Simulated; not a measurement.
**CoB2W2: magnetic states**

Aim, for CoB2W2: make a base run at the listed cell, then find which magnetic order is lowest, then follow the energy without spin against volume.

Method: DFT PBE, scalar-relativistic, plane waves, PAW.

**1. The starting structure**

The structure is orthorhombic, space group Immm (No. 71). The conventional cell has a = 3.177 Å, b = 4.564 Å, c = 7.075 Å, α = 90.00°, β = 90.00°, γ = 90.00°. Co (site symmetry mmm) has 4 B at 2.10 Å as nearest neighbours. Around B (site symmetry m2m) lie 1 B at 1.83 Å and 2 Co at 2.10 Å and 6 W at 2.34 to 2.50 Å. W (site symmetry mm2) has 6 B at 2.34 to 2.50 Å and 4 Co at 2.62 to 2.70 Å as nearest neighbours.

Structure file:

```
Co B W
1.0
    -1.58850    2.28200    3.53750
     1.58850   -2.28200    3.53750
     1.58850    2.28200   -3.53750
Co B W
1 2 2
Direct
  0.00000 0.00000 0.00000
  0.70000 0.50000 0.20000
  0.30000 0.50000 0.80000
  0.29500 0.79500 0.50000
  0.70500 0.20500 0.50000
```

The structure comes from the Crystallography Open Database; it is used as listed.

**2. Probe: one point at the start**

input.yaml reads:

```yaml
crystal:
  lattice:
    - [-1.5885, 2.282, 3.5375]
    - [1.5885, -2.282, 3.5375]
    - [1.5885, 2.282, -3.5375]
  atoms:
    - { symbol: Co, position: [0.0, 0.0, 0.0], spin: 3.0 }
    - { symbol: B, position: [0.7, 0.5, 0.2] }
    - { symbol: B, position: [0.3, 0.5, 0.8] }
    - { symbol: W, position: [0.295, 0.795, 0.5] }
    - { symbol: W, position: [0.705, 0.205, 0.5] }
basis:
  ecutwfc: 420
kpoints:
  mp_grid: { grid: [8, 8, 8] }
hamiltonian:
  xc: pbe
scf:
  occupations: { method: gaussian, width: 0.1 }
output:
  forces: true
  stress: true
  eigenvalues: true
  populations: true
magnetization:
  spin_polarized: true
```

Launch:

```
> dft run input.yaml --threads 1 --pin off --max-ram 2560MiB --backend cpu --events-out ev --progress --plain --runs-dir out
```

Log, shortened:

```text
Warning: RAYON_NUM_THREADS=1 ignored (pool sized by the plan → 1); use --threads N
[...]
Pseudopotentials: kind: paw
Pseudopotential: Co, paw, valence charge 17, recommended cutoff 420 eV (normal), Co.paw
Pseudopotential: B, paw, valence charge 3, recommended cutoff 420 eV (normal), B.paw
Pseudopotential: W, paw, valence charge 14, recommended cutoff 420 eV (normal), W.paw
Functional definition: PBE
[...]
Crystal: 5 atoms, lattice volume = 51.293 Å³
Basis set: ecut = 420 eV, 997 PW (Γ), exchange–correlation on 64×64×64 points (8 copies of the dense FFT grid, shifted against one another)
Bands: 33, of which v1, the nominal top of the filled ones, is band 26 counted from 1 (25 counted from 0)
Symmetry: 8 space group operations
Space group: Immm (ITA 71), of the structure as read, at distance tolerance 3.7e-5 Å
Magnetic group: BNS 71.533 (UNI 631), of the structure as read, at distance tolerance 3.7e-5 Å
k-points: 95 of 512
[...]
Starting moments: Σ|m| = 3 μB on 1 of 5 sites
[...]
SCF iter   1: F=—  HF=-26211.946250 eV  |F-HF|=—  |Δ(HF+E_count)|=         —  Δρ=1.75e-1 (↑1.75e-1 ↓1.01e-1)  dr2=8.79e0  dr2_m=7.88e0  M=0.713 μB ∫|m|=1.039 μB  β_m=0.30  ethr=3.10e-3  ⟨swp⟩=5.4  Hψ=23083  notcnv=0
[...]
spin=Collinear: Kerker preconditioning applied to the charge; magnetization (m = ρ↑ − ρ↓) channel mixes plain (no charge-response kernel on spin).
[...]
SCF iter  13: F=-26209.927294 eV  HF=-26209.927294 eV  |F-HF|=3.78e-10  |Δ(HF+E_count)|=  1.02e-10  Δρ=4.77e-7 (↑4.77e-7 ↓4.58e-7)  dr2=4.11e-10  dr2_m=1.22e-12  M=0.000 μB ∫|m|=0.000 μB  ethr=1.00e-12  ⟨swp⟩=7.9  Hψ=23770  notcnv=0
[...]
WARN: the starting moments were not kept: the SCF closed with an absolute magnetisation of 2.6e-6 μB, where they sum to 3 μB in size (1 site). That is at most 0.1 of that sum. Measured as dr2_m measures the in/out step, that magnetisation stands 1.1e-12 eV from none, at or under the [...]
SCF converged after 13 iterations
Magnetization: 0.0000 μB (25.5000 up, 25.5000 down)
Absolute magnetization: 0.0000 μB (∫|ρ↑−ρ↓|, with the PAW one-centre terms)
Spin contamination: 0.0000 ħ² per cell (⟨S²⟩ above its minimum at these occupations)
Per-site moments (μB) at R_I (Å): [(4.683066000749358e-7, 0.8650746471773765), (-1.8068382419690345e-7, 0.7530599999999998), (-1.806838242240875e-7, 0.7530599999999998), (4.7678761376315455e-7, 0.9638849405085442), (4.7678761362344483e-7, 0.9638849405085442)]
Free energy (F): -26209.927294 eV
[...]
E sigma→0 (E₀):  -26209.921002 eV
Entropy (-TS):   -0.012585 eV (-2.517 meV/atom)
Fermi energy:    21.234913 eV
[...]
--- Forces (eV/Å), atoms counted from 1 ---
  atom   1  Co     0.00000000    -0.00000000     0.00000000
  atom   2  B     -0.00000000     0.33633858     0.00000000
  atom   3  B      0.00000000    -0.33633858     0.00000000
  atom   4  W     -0.00000000    -0.00000000     0.65845000
  atom   5  W      0.00000000     0.00000000    -0.65845000
[...]
--- Stress (GPa, compression-positive) ---
        2.591155       0.000000      -0.000000
        0.000000       2.014941       0.000000
       -0.000000       0.000000       2.587183
  P = ⅓ Tr σ = 2.3978 GPa (23.978 kbar)
--- Band table (eV; the first three rows and the last of 190) ---
[...]
--- Löwdin populations: 5 sites ---
  site symbol       q [e]    m [muB]
     0     Co     16.4146     0.0000
     1      B      3.7220    -0.0000
     2      B      3.7220    -0.0000
     3      W     13.4236     0.0000
     4      W     13.4236     0.0000
  spilling = 0.005771 (of n_electrons = 51.000000)
```

It took 27 s on 1 thread of Arm Neoverse V2, shared host; peak memory 0.53 GiB.

By site:

| atom | Löwdin electrons |
| --- | --- |
| Co1 | 16.41 |
| B2 | 3.72 |
| B3 | 3.72 |
| W4 | 13.42 |
| W5 | 13.42 |

The Löwdin counts miss 0.29 of the 51 electrons, which the atomic orbitals do not span, so they are no charges.

The probe gives pressure 2.4 GPa, largest force 0.66 eV/Å, gap on this mesh none (metal). The gap decides the next run's mesh: 14×14×14 points.

**3. The base run, for reference**

Changes to input.yaml since step 2:

```diff
@@ -6,3 +6,3 @@
   atoms:
-    - { symbol: Co, position: [0.0, 0.0, 0.0], spin: 3.0 }
+    - { symbol: Co, position: [0.0, 0.0, 0.0] }
     - { symbol: B, position: [0.7, 0.5, 0.2] }
@@ -14,3 +14,3 @@
 kpoints:
-  mp_grid: { grid: [8, 8, 8] }
+  mp_grid: { grid: [14, 14, 14] }
 hamiltonian:
@@ -24,3 +24 @@
   populations: true
-magnetization:
-  spin_polarized: true
```

Launch:

```
> dft run input.yaml --threads 1 --pin off --max-ram 2560MiB --backend cpu --events-out ev --progress --plain --runs-dir out
```

Log, shortened:

```text
Warning: RAYON_NUM_THREADS=1 ignored (pool sized by the plan → 1); use --threads N
[...]
[... 5 set-up lines as earlier in the session ...]
[...]
Crystal: 5 atoms, lattice volume = 51.293 Å³
Basis set: ecut = 420 eV, 997 PW (Γ), exchange–correlation on 64×64×64 points (8 copies of the dense FFT grid, shifted against one another)
Bands: 31, of which v1, the nominal top of the filled ones, is band 26 counted from 1 (25 counted from 0)
[... 2 set-up lines as earlier in the session ...]
k-points: 428 of 2744
[...]
SCF converged after 7 iterations
Free energy (F): -26209.921997 eV
[...]
E sigma→0 (E₀):  -26209.915291 eV
Entropy (-TS):   -0.013411 eV (-2.682 meV/atom)
Fermi energy:    21.246971 eV
[...]
--- Forces (eV/Å), atoms counted from 1 ---
  atom   1  Co     0.00000000    -0.00000000     0.00000000
  atom   2  B     -0.00000000     0.33534366     0.00000000
  atom   3  B      0.00000000    -0.33534366     0.00000000
  atom   4  W     -0.00000000    -0.00000000     0.66255790
  atom   5  W      0.00000000     0.00000000    -0.66255790
[...]
--- Stress (GPa, compression-positive) ---
        2.616772       0.000000      -0.000000
        0.000000       2.114804       0.000000
       -0.000000       0.000000       2.633698
  P = ⅓ Tr σ = 2.4551 GPa (24.551 kbar)
--- Band table (eV; the first three rows and the last of 428) ---
[...]
--- Löwdin populations: 5 sites ---
  site symbol       q [e]
     0     Co     16.4143
     1      B      3.7220
     2      B      3.7220
     3      W     13.4236
     4      W     13.4236
  spilling = 0.005776 (of n_electrons = 51.000000)
```

It took 38 s on 1 thread of Arm Neoverse V2, shared host; peak memory 0.71 GiB.

By site:

| atom | Löwdin electrons |
| --- | --- |
| Co1 | 16.41 |
| B2 | 3.72 |
| B3 | 3.72 |
| W4 | 13.42 |
| W5 | 13.42 |

The Löwdin counts miss 0.29 of the 51 electrons, which the atomic orbitals do not span, so they are no charges.

This run gives -5241.9831 eV/atom at zero smearing, pressure 2.46 GPa, largest force 0.663 eV/Å and no gap on the mesh.

**4. Start: large parallel starting moments**

Changes to input.yaml since step 3:

```diff
@@ -6,3 +6,3 @@
   atoms:
-    - { symbol: Co, position: [0.0, 0.0, 0.0] }
+    - { symbol: Co, position: [0.0, 0.0, 0.0], spin: 4.5 }
     - { symbol: B, position: [0.7, 0.5, 0.2] }
@@ -19,2 +19,3 @@
   occupations: { method: gaussian, width: 0.1 }
+  lower_state_search: "off"
 output:
@@ -24 +25,7 @@
   populations: true
+  write_density: true
+  write_potential: true
+  elf: true
+  volumetric_format: npy
+magnetization:
+  spin_polarized: true
```

Launch:

```
> dft run input.yaml --threads 1 --pin off --max-ram 2560MiB --backend cpu --events-out ev --progress --plain --runs-dir out
```

Log, shortened:

```text
Warning: RAYON_NUM_THREADS=1 ignored (pool sized by the plan → 1); use --threads N
[...]
[... 5 set-up lines as earlier in the session ...]
[...]
Crystal: 5 atoms, lattice volume = 51.293 Å³
Basis set: ecut = 420 eV, 997 PW (Γ), exchange–correlation on 64×64×64 points (8 copies of the dense FFT grid, shifted against one another)
Bands: 34, of which v1, the nominal top of the filled ones, is band 26 counted from 1 (25 counted from 0)
[... 2 set-up lines as earlier in the session ...]
Magnetic group: BNS 71.533 (UNI 631), of the structure as read, at distance tolerance 3.7e-5 Å
k-points: 428 of 2744
[...]
Starting moments: Σ|m| = 4.5 μB on 1 of 5 sites
[...]
WARN: the starting moments were not kept: the SCF closed with an absolute magnetisation of 1.0e-5 μB, where they sum to 4.5 μB in size (1 site). That is at most 0.1 of that sum. Measured as dr2_m measures the in/out step, that magnetisation stands 1.2e-11 eV from none, at or under the [...]
Free energy (F): -26209.921997 eV
[...]
E sigma→0 (E₀):  -26209.915291 eV
Entropy (-TS):   -0.013411 eV (-2.682 meV/atom)
Fermi energy:    21.246954 eV
[...]
--- Forces (eV/Å), atoms counted from 1 ---
  atom   1  Co     0.00000000    -0.00000000    -0.00000000
  atom   2  B     -0.00000000     0.33536799     0.00000000
  atom   3  B      0.00000000    -0.33536799     0.00000000
  atom   4  W     -0.00000000    -0.00000000     0.66253514
  atom   5  W      0.00000000     0.00000000    -0.66253514
[...]
--- Stress (GPa, compression-positive) ---
        2.617066       0.000000      -0.000000
        0.000000       2.115043       0.000000
       -0.000000       0.000000       2.633915
  P = ⅓ Tr σ = 2.4553 GPa (24.553 kbar)
--- Band table (eV; the first three rows and the last of 856) ---
[...]
--- Löwdin populations: 5 sites ---
  site symbol       q [e]    m [muB]
     0     Co     16.4143     0.0000
     1      B      3.7220    -0.0000
     2      B      3.7220    -0.0000
     3      W     13.4236     0.0000
     4      W     13.4236     0.0000
  spilling = 0.005776 (of n_electrons = 51.000000)
```

It took 3.1 min on 1 thread of Arm Neoverse V2, shared host; peak memory 1.1 GiB.

Per atom:

```
atom  Löwdin electrons
 Co1             16.41
  B2              3.72
  B3              3.72
  W4             13.42
  W5             13.42
```

The Löwdin counts miss 0.29 of the 51 electrons, which the atomic orbitals do not span, so they are no charges.

Axes a, b and c in the maps are those of this run's conventional cell (a, b, c = 3.177, 4.564, 7.075 Å).

Density in a lattice plane of the grid's cell (edges 4.56 and 7.08 Å, at 0.000 of the third edge), which holds Co and B and W.

Ten even steps from ' ' (0.25 e/Å³) to '@' (56.91 e/Å³):
```
--..                          ..
                                
                                
                                
                                
                                
                                
                                
                                
                                
                                
                                
                                
                                
                                
                                
                                
                                
--..                          ..
@@==                          ==
```
Columns run along the first of these edges and rows up along the second, over one cell in 16 and 20 even steps from the bottom left corner. Atoms in the plane (fractional): Co at (0.00, 0.00), B at (0.20, 0.50), B at (0.80, 0.50), W at (0.50, 0.80), W at (0.50, 0.21).

ELF in the same plane.

Ten even steps from ' ' (0.00) to '@' (0.98):
```
%%**--..::::::::::::::::::..::**
--::..::--::::==++==::::--::..::
::::----::--****++****--::----::
--====--::==##--  --##==::--====
----==--::--****==****--::--==--
----====--..--++**++--..--====--
====++++++--::::::::::--++++++==
++**********==--::--==**********
##**--..::++++--::--++++::..--**
##++..    --++--::--++--    ..++
##**--..::++++--::--++++::..--**
++**********==--::--==**********
====++++++--::::::::::--++++++==
----====--..--++**++--..--====--
----==--::--****==****--::--==--
--====--::==##--  --##==::--====
::::----::--****++****--::----::
--::..::--::::==++==::::--::..::
%%**::..::::::::::::::::::..--**
@@@@==..::--------------::..==@@
```
Columns run along the first of these edges and rows up along the second, over one cell in 16 and 20 even steps from the bottom left corner. Atoms in the plane (fractional): Co at (0.00, 0.00), B at (0.20, 0.50), B at (0.80, 0.50), W at (0.50, 0.80), W at (0.50, 0.21).

Both are smooth fields of the valence electrons: close to the nuclei they are not physical.

Outside the cores ELF peaks at 0.75 on the B–B line, 0.9 Å from B; 0.68 beside B, off the lines to its neighbours, 0.7 Å from B.

This run gives -5241.9831 eV/atom at zero smearing, pressure 2.46 GPa, largest force 0.663 eV/Å and no gap on the mesh. The moments have vanished. The log warns that the starting moments were lost.

**5. Magnetic start: antiferromagnetic, doubled cell, propagation vector (0, 0, 1/2)**

input.yaml reads:

```yaml
crystal:
  lattice:
    - [-1.5885, 2.282, 3.5375]
    - [1.5885, -2.282, 3.5375]
    - [3.177, 4.564, -7.075]
  atoms:
    - { symbol: Co, position: [0.0, 0.0, 0.0], spin: 3.0 }
    - { symbol: B, position: [0.7, 0.5, 0.1] }
    - { symbol: B, position: [0.3, 0.5, 0.4] }
    - { symbol: W, position: [0.295, 0.795, 0.25] }
    - { symbol: W, position: [0.705, 0.205, 0.25] }
    - { symbol: Co, position: [0.0, 0.0, 0.5], spin: -3.0 }
    - { symbol: B, position: [0.7, 0.5, 0.6] }
    - { symbol: B, position: [0.3, 0.5, 0.9] }
    - { symbol: W, position: [0.295, 0.795, 0.75] }
    - { symbol: W, position: [0.705, 0.205, 0.75] }
basis:
  ecutwfc: 420
kpoints:
  mp_grid: { grid: [14, 14, 7] }
hamiltonian:
  xc: pbe
scf:
  occupations: { method: gaussian, width: 0.1 }
  lower_state_search: "off"
output:
  forces: true
  stress: true
  eigenvalues: true
  populations: true
magnetization:
  spin_polarized: true
```

Launch:

```
> dft run input.yaml --threads 1 --pin off --max-ram 2560MiB --backend cpu --events-out ev --progress --plain --runs-dir out
```

Log, shortened:

```text
Warning: RAYON_NUM_THREADS=1 ignored (pool sized by the plan → 1); use --threads N
[...]
[... 5 set-up lines as earlier in the session ...]
[...]
Crystal: 10 atoms, lattice volume = 102.586 Å³
Basis set: ecut = 420 eV, 2005 PW (Γ), exchange–correlation on 64×64×128 points (8 copies of the dense FFT grid, shifted against one another)
Bands: 65, of which v1, the nominal top of the filled ones, is band 51 counted from 1 (50 counted from 0)
Symmetry: 4 space group operations
Space group: C2/m (ITA 12), of the structure as read, at distance tolerance 4.7e-5 Å
Magnetic group: BNS 12.63 (UNI 70), of the structure as read, at distance tolerance 4.7e-5 Å
k-points: 372 of 1372
[...]
Starting moments: Σ|m| = 6 μB on 2 of 10 sites
[...]
WARN: the starting moments were not kept: the SCF closed with an absolute magnetisation of 1.2e-5 μB, where they sum to 6 μB in size (2 sites). That is at most 0.1 of that sum. Measured as dr2_m measures the in/out step, that magnetisation stands 1.1e-10 eV from none, at or under the [...]
  atom   1  Co     0.00000000     0.00000000     0.00000000
  atom   2  B      0.00000012     0.33536651     0.00000000
  atom   3  B     -0.00000012    -0.33536651     0.00000000
  atom   4  W      0.00000000     0.00000000     0.66253303
  atom   5  W      0.00000000     0.00000000    -0.66253303
  atom   6  Co     0.00000000     0.00000000     0.00000000
  atom   7  B      0.00000012     0.33536651     0.00000000
  atom   8  B     -0.00000012    -0.33536651     0.00000000
[...]
--- Stress (GPa, compression-positive) ---
        2.617063      -0.000001      -0.000000
       -0.000001       2.115059       0.000000
       -0.000000       0.000000       2.633954
  P = ⅓ Tr σ = 2.4554 GPa (24.554 kbar)
--- Band table (eV; the first three rows and the last of 744) ---
[...]
--- Löwdin populations: 10 sites ---
  site symbol       q [e]    m [muB]
     0     Co     16.4143     0.0000
     1      B      3.7220     0.0000
     2      B      3.7220    -0.0000
     3      W     13.4236    -0.0000
     4      W     13.4236    -0.0000
     5     Co     16.4143    -0.0000
     6      B      3.7220    -0.0000
     7      B      3.7220     0.0000
     8      W     13.4236    -0.0000
     9      W     13.4236    -0.0000
  spilling = 0.005776 (of n_electrons = 102.000000)
```

It took 3.8 min on 1 thread of Arm Neoverse V2, shared host; peak memory 2.1 GiB.

Read-out: -5241.9831 eV/atom at zero smearing, pressure 2.46 GPa, largest force 0.663 eV/Å and no gap on the mesh. The moments have vanished. The log warns that the starting moments were lost.

**6. Which state is lowest**

All runs keep the base geometry. A propagation vector, in units of the reciprocal vectors, doubles the cell. Energies are extrapolated to zero smearing. The moments by site are integrated in spheres around the atoms, sized by the neighbour distance.

| start | ends | energy above the lowest (meV/atom) | site moments (μB) | gap on the mesh (eV) | pressure (GPa) | CPU time |
| --- | --- | --- | --- | --- | --- | --- |
| no spin | non-magnetic (imposed) | 0.00 | none | metal | 2.5 | 38 s |
| large parallel starting moments | non-magnetic | 0.00 | none over 0.05 | metal | 2.5 | 3.1 min |
| antiferromagnetic, doubled cell, propagation vector (0, 0, 1/2) | non-magnetic | 0.00 | none over 0.05 | metal | 2.5 | 3.8 min |

**7. V/V0 = 1.06, start: no spin polarisation**

input.yaml reads:

```yaml
crystal:
  lattice:
    - [-1.6196549684, 2.3267564608, 3.6068803593]
    - [1.6196549684, -2.3267564608, 3.6068803593]
    - [1.6196549684, 2.3267564608, -3.6068803593]
  atoms:
    - { symbol: Co, position: [0.0, 0.0, 0.0] }
    - { symbol: B, position: [0.7, 0.5, 0.2] }
    - { symbol: B, position: [0.3, 0.5, 0.8] }
    - { symbol: W, position: [0.295, 0.795, 0.5] }
    - { symbol: W, position: [0.705, 0.205, 0.5] }
basis:
  ecutwfc: 420
kpoints:
  mp_grid: { grid: [14, 14, 14] }
hamiltonian:
  xc: pbe
scf:
  occupations: { method: gaussian, width: 0.1 }
  lower_state_search: "off"
output:
  forces: true
  stress: true
  eigenvalues: true
```

Launch:

```
> dft run input.yaml --threads 1 --pin off --max-ram 2560MiB --backend cpu --events-out ev --progress --plain --runs-dir out
```

Log, shortened:

```text
Warning: RAYON_NUM_THREADS=1 ignored (pool sized by the plan → 1); use --threads N
[...]
[... 5 set-up lines as earlier in the session ...]
[...]
Crystal: 5 atoms, lattice volume = 54.371 Å³
Basis set: ecut = 420 eV, 1079 PW (Γ), exchange–correlation on 64×64×64 points (8 copies of the dense FFT grid, shifted against one another)
Bands: 31, of which v1, the nominal top of the filled ones, is band 26 counted from 1 (25 counted from 0)
[... 1 set-up line as earlier in the session ...]
Space group: Immm (ITA 71), of the structure as read, at distance tolerance 3.8e-5 Å
k-points: 428 of 2744
[...]
SCF iter   1: F=—  HF=-26209.786982 eV  |F-HF|=—  |Δ(HF+E_count)|=         —  Δρ=4.45e-3  dr2=5.91e-3  ethr=1.77e-3  ⟨swp⟩=5.4  Hψ=49818  notcnv=0
[...]
SCF iter   6: F=-26209.787321 eV  HF=-26209.787321 eV  |F-HF|=4.30e-8  |Δ(HF+E_count)|=   9.17e-9  Δρ=1.41e-5  dr2=8.80e-8  ethr=1.96e-10  ⟨swp⟩=7.3  Hψ=54001  notcnv=0
[...]
SCF converged after 6 iterations
Free energy (F): -26209.787321 eV
[...]
E sigma→0 (E₀):  -26209.780161 eV
Entropy (-TS):   -0.014320 eV (-2.864 meV/atom)
Fermi energy:    19.884511 eV
[...]
--- Forces (eV/Å), atoms counted from 1 ---
  atom   1  Co    -0.00000000     0.00000000    -0.00000000
  atom   2  B     -0.00000000     0.20687781     0.00000000
  atom   3  B      0.00000000    -0.20687781     0.00000000
  atom   4  W     -0.00000000    -0.00000000     0.74959185
  atom   5  W      0.00000000     0.00000000    -0.74959185
[...]
--- Stress (GPa, compression-positive) ---
      -15.297927       0.000000      -0.000000
        0.000000     -15.848954       0.000000
       -0.000000       0.000000     -15.465008
  P = ⅓ Tr σ = -15.5373 GPa (-155.373 kbar)
--- Band table (eV; the first three rows and the last of 428) ---
[...]
```

It took 28 s on 1 thread of Arm Neoverse V2, shared host; peak memory 0.74 GiB.

Read-out: -5241.9560 eV/atom at zero smearing, pressure -15.54 GPa, largest force 0.750 eV/Å and no gap on the mesh.

(Continued in part 2 of 2.)
